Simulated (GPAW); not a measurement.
# MgSi (P4/mmm) in GPAW: equation of state

How stiff is MgSi in PBE, and what volume does it want? The cell is scaled to several volumes.

All numbers are computed with GPAW 26.7.0; they aren't measurements. Logs are shortened: lines on timing, memory, paths and dates and some standing lists are left out, and cuts for length are marked. The log counts tension as positive stress, the text compression.

### Step 1. The structure

Symmetry: P4/mmm, No. 123, tetragonal system. The conventional cell has a = 2.908 Å, b = 2.908 Å, c = 4.103 Å, α = 90.00°, β = 90.00°, γ = 90.00°. Si (site symmetry 4/mmm) has 8 Mg at 2.90 Å and 4 Si at 2.91 Å as nearest neighbours. Mg (site symmetry 4/mmm) is surrounded by 8 Si at 2.90 Å and 4 Mg at 2.91 Å.

The cell comes from a database or a generator and needn't be the stable form of this composition.

### Step 2. Equation of state, PBE

run.py reads:

```python
from ase.eos import EquationOfState
from ase.io import Trajectory, read
from ase.units import GPa
from gpaw import GPAW, PW

atoms = read('MgSi.xyz')

traj = Trajectory('eos.traj', 'w')
volumes, energies = [], []
for x in [0.94, 0.96, 0.98, 1.0, 1.02, 1.04, 1.06]:
    a = atoms.copy()
    a.set_cell(atoms.cell * x**(1 / 3), scale_atoms=True)
    calc = GPAW(mode=PW(800),
                xc='PBE',
                kpts={'size': (9, 9, 7), 'gamma': True},
                occupations={'name': 'fermi-dirac', 'width': 0.05},
                nbands=15,
                convergence={'density': 1e-05, 'energy': 1e-05},
                maxiter=150,
                txt=f'eos-{x:.2f}.txt')
    a.calc = calc
    energies.append(a.get_potential_energy(force_consistent=True))
    volumes.append(a.get_volume())
    p = -a.get_stress()[:3].mean() / GPa
    calc.write(f'eos-{x:.2f}.gpw')
    traj.write(a)
    print(f'{x:.2f} {volumes[-1]:10.4f} A^3 {energies[-1]:14.6f} eV {p:9.3f} GPa', flush=True)

v0, e0, B = EquationOfState(volumes, energies, eos='birchmurnaghan').fit()
print(f'V0 = {v0:.4f} A^3, E0 = {e0:.6f} eV, B0 = {B / GPa:.2f} GPa')
```

MgSi.xyz reads:

```xyz
2
Lattice="2.9083940000 0.0000000000 0.0000000000 0.0000000000 2.9083940000 0.0000000000 0.0000000000 0.0000000000 4.1034270000" Properties=species:S:1:pos:R:3 pbc="T T T"
Si     1.4541970000      1.4541970000      2.0517135000
Mg     0.0000000000      0.0000000000      0.0000000000
```

Potentials or basis: GPAW PAW data sets (gpaw-data 1.2.1), pw.

On the command line:

```sh
OMP_NUM_THREADS=1 python run.py
```

What it wrote:

```text
__  _  _
 | _ |_)|_||  |
 |__||  | ||/\| - 26.7.0

Input parameters:
  mode=PW(ecut=800.0),
  convergence={'density': 1e-05, 'energy': 1e-05},
  kpts=MonkhorstPack(size=(9, 9, 7), gamma=True),
  maxiter=150,
  nbands=15,
  occupations=Occupations(name='fermi-dirac', width=0.05),
  xc=XC(name='PBE')

Diagonalizing LCAO Hamiltonian
Converting LCAO to pw mode
   .------.
  /|      |
 * |      |
 | |      |
 | | Si   |
 | .------.
 |/      /
 Mg-----*

Atoms  # Å, Bohr magnetons
|   | symbol |        x |        y |        z |    initial magnetic moments |
|---|--------|----------|----------|----------|-----------------------------|
| 0 |     Si | 1.424511 | 1.424511 | 2.009830 | ( 0.0000,  0.0000,  0.0000) |
| 1 |     Mg | 0.000000 | 0.000000 | 0.000000 | ( 0.0000,  0.0000,  0.0000) |

Unit cell  # Å
| periodic |        x |        y |        z |  lengths |    angles |
|----------|----------|----------|----------|----------|-----------|
|      yes | 2.849022 | 0.000000 | 0.000000 | 2.849022 | 90.000000 |
|      yes | 0.000000 | 2.849022 | 0.000000 | 2.849022 | 90.000000 |
|      yes | 0.000000 | 0.000000 | 4.019660 | 4.019660 | 90.000000 |

Number of symmetries: 16
Symmetry operations  # r_c * U_cc + t_c -> r_c
|    | kind |            matrix            |
|----|------|------------------------------|
|  0 |  E   |  1, 0, 0,  0, 1, 0,  0, 0, 1 |
|  1 |  σ   |  1, 0, 0,  0, 1, 0,  0, 0,-1 |
|  2 |  σ   |  1, 0, 0,  0,-1, 0,  0, 0, 1 |
|  3 |  C2  |  1, 0, 0,  0,-1, 0,  0, 0,-1 |
|  4 |  σ   |  0, 1, 0,  1, 0, 0,  0, 0, 1 |
|  5 |  C2  |  0, 1, 0,  1, 0, 0,  0, 0,-1 |
|  6 |  C4  |  0, 1, 0, -1, 0, 0,  0, 0, 1 |
|  7 |  S4  |  0, 1, 0, -1, 0, 0,  0, 0,-1 |
|  8 |  C4  |  0,-1, 0,  1, 0, 0,  0, 0, 1 |
|  9 |  S4  |  0,-1, 0,  1, 0, 0,  0, 0,-1 |
| 10 |  σ   |  0,-1, 0, -1, 0, 0,  0, 0, 1 |
| 11 |  C2  |  0,-1, 0, -1, 0, 0,  0, 0,-1 |
| 12 |  σ   | -1, 0, 0,  0, 1, 0,  0, 0, 1 |
| 13 |  C2  | -1, 0, 0,  0, 1, 0,  0, 0,-1 |
| 14 |  C2  | -1, 0, 0,  0,-1, 0,  0, 0, 1 |
| 15 |  i   | -1, 0, 0,  0,-1, 0,  0, 0,-1 |

BZ-sampling:
  Number of BZ points: 567
  Number of IBZ points: 60

  Monkhorst-Pack size: [9, 9, 7]
  Monkhorst-Pack shift: [0, 0, 0]

K-points  # in reciprocal-cell coordinates
|     |                                coordinates |     weight |
|-----|--------------------------------------------|------------|
|   0 | (  0.00000000,   0.00000000,   0.00000000) | 0.00176367 |
|   1 | (  0.00000000,   0.00000000,   0.14285714) | 0.00352734 |
|   2 | (  0.00000000,   0.00000000,   0.28571429) | 0.00352734 |
|   3 | (  0.00000000,   0.00000000,   0.42857143) | 0.00352734 |
|   4 | (  0.11111111,   0.00000000,   0.00000000) | 0.00705467 |
|   5 | (  0.11111111,   0.00000000,   0.14285714) | 0.01410935 |
|   6 | (  0.11111111,   0.00000000,   0.28571429) | 0.01410935 |
|   7 | (  0.11111111,   0.00000000,   0.42857143) | 0.01410935 |
|   8 | (  0.11111111,   0.11111111,   0.00000000) | 0.00705467 |
|   9 | (  0.11111111,   0.11111111,   0.14285714) | 0.01410935 |
| ... |                                            |            |
|  59 | (  0.44444444,   0.44444444,   0.42857143) | 0.01410935 |

Plane wave coefficients: 1715
Cutoff: 800.0 eV

Spin-components: 1 (collinear spins)
Bands:           15
Projectors:      10
Spin-degeneracy: 2
Datatype:        complex128

Parallelization:
  kpt:    1
  domain: 1
  band:   1

Density:
  Valence electrons: 14.0
  Components: 1
  Grid points: [20 20 27]
  Charge: 0.0  # |e|

Potential:
  Grid points: [20 20 27]

species:
  Si:
    name:    Silicon
    Z:       14.0
    valence: 4
    core:    10
    charge:  0.0  # [|e|]
    compensation charges:
      type: gauss
      rc: 0.33  # [Å]
      lmax: 2
    cutoffs:
      filter: 1.86  # [Å]
      core: 2.06  # [Å]
    projectors
    | kind |    occ | energy [eV] | rcut [Å] |
    |------|--------|-------------|----------|
    |   3s |  2.000 |     -10.812 |    1.058 |
    |   3p |  2.000 |      -4.081 |    1.058 |
    |    s |        |      16.399 |    1.058 |
    |    p |        |      23.130 |    1.058 |
    |    d |        |       0.000 |    1.058 |

    Using partial waves for Si as LCAO basis

  Mg:
    name:    Magnesium
    Z:       12.0
    valence: 10
    core:    2
    charge:  0.0  # [|e|]
    compensation charges:
      type: gauss
      rc: 0.33  # [Å]
      lmax: 2
    cutoffs:
      filter: 1.86  # [Å]
      core: 0.54  # [Å]
    projectors
    | kind |    occ | energy [eV] | rcut [Å] |
    |------|--------|-------------|----------|
    |   2s |  2.000 |     -79.840 |    1.090 |
    |   3s |  2.000 |      -4.705 |    1.090 |
    |   2p |  6.000 |     -46.613 |    1.085 |
    |   3p |  0.000 |      -1.330 |    1.085 |
    |    d |        |       0.000 |    1.037 |

    Using partial waves for Mg as LCAO basis

Reference energy: -13335.989139  # eV

eigensolver:
  PPCG
  Converge bands: occupied
  niter=2

density mixing:
  MSR1-Mixer
  Pratt-step length: 0.05
  Maximum mixing coefficient: 0.75
  Old densities: 10
  SVD Regularization: 0.005
  Good broyden scale: 1.0
  Trust region scale: 1.0
  Backstep threshold: 4.0
  History deletion threshold: 6.0
  Fourier metric: weight=20.0, sigma=0.015

occupation numbers:
  Fermi-Dirac:
    width: 0.0500  # eV

poisson solver:
  ecut: 6400.0  # eV

xc functional:
  name: PBE with 2 nearest neighbor stencil

convergence criteria:
- Maximum integral of absolute [dens]ity change: 1e-05 electrons / valence electron
- Maximum [total energy] change in last 3 cyles: 1e-05 eV / valence electron
- Maximum integral of absolute [eigenst]ate change: 4e-08 eV^2 / valence electron
maximum number of iterations: 150

SCF iterations
|iter     | |      energy | eigst |  dens |
|---------|-|-------------|-------|-------|
|iter:   1| |   -6.847126 | +0.28 |       |
|iter:   2| |   -6.831797 | -2.34 | -1.31 |
|iter:   3| |   -6.770713 | -1.94 | -1.34 |
|iter:   4| |   -6.771162 | -3.74 | -1.98 |
|iter:   5| |   -6.771066 | -4.43 | -2.55 |
|iter:   6| |   -6.771069c| -6.11 | -3.42 |
|iter:   7| |   -6.771070c| -7.13 | -4.03 |
|iter:   8| |   -6.771070c| -7.91c| -4.51 |
|iter:   9| |   -6.771070c| -8.96c| -5.73c|

Converged in 9 steps
Energy contributions relative to reference atoms: (reference = -13335.989139)

Energy contributions:
  Kinetic:           6.491692
  Coulomb:          -2.998444
  Zero:             -0.040525
  External:          0.000000
  Xc:              -10.220313
  Entropy:          -0.006961
  Spinorbit:         0.000000
  ----------------------------
  Free energy:      -6.774551
  Extrapolated:     -6.771070

dipole moment: (-4.099848, -4.099848, -5.784438)  # |e|*Ang

Fermi level: 6.938
Eigenvalues  # (at kpt = [0.000, 0.000, 0.000])
| band index |      eig [eV] | occ [0-2] |
|------------|---------------|-----------|
|          0 |       -69.184 |     2.000 |
|          1 |       -35.947 |     2.000 |
|          2 |       -35.943 |     2.000 |
|          3 |       -35.943 |     2.000 |
|          4 |        -4.613 |     2.000 |
|          5 |         4.066 |     2.000 |
|          6 |         6.074 |     2.000 |
|          7 |        11.687 |     0.000 |
|          8 |        11.687 |     0.000 |
|          9 |        12.478 |     0.000 |
|         10 |        15.954 |     0.000 |
|         11 |        19.857 |     0.000 |
|         12 |        19.857 |     0.000 |
|         13 |        20.340 |     0.000 |
|         14 |        21.561 |     0.000 |

No gap
No difference between direct/indirect transitions

Stress tensor  # eV/Ang^3
|         x |         y |         z |
|-----------|-----------|-----------|
| -0.040753 |  0.000000 |  0.000000 |
|  0.000000 | -0.040753 |  0.000000 |
|  0.000000 |  0.000000 | -0.001451 |

# Writing to eos-0.94.gpw (mode='')
```

Run time: 87 s. Hardware: 1 thread of INTEL XEON PLATINUM 8581C at 2.30GHz (Emerald Rapids), shared host; peak memory 0.27 GiB.

Results:

| Quantity | Value |
| --- | --- |
| Equilibrium volume | 17.36 Å³/atom |
| Bulk modulus at fixed shape and positions | 62 GPa |
| Pressure derivative of the bulk modulus | 4.2 |

Energy against volume, from the lowest point:
| volume (Å³/atom) | energy (meV/atom) |
| --- | --- |
| 16.314 | 13.80 |
| 16.661 | 5.97 |
| 17.008 | 1.48 |
| 17.355 | 0.00 |
| 17.702 | 1.23 |
| 18.049 | 4.91 |
| 18.396 | 10.78 |

Caveat: the cell was scaled at fixed shape and fractional positions, which overstates the stiffness of a crystal with free parameters, most of all of layers and chains.
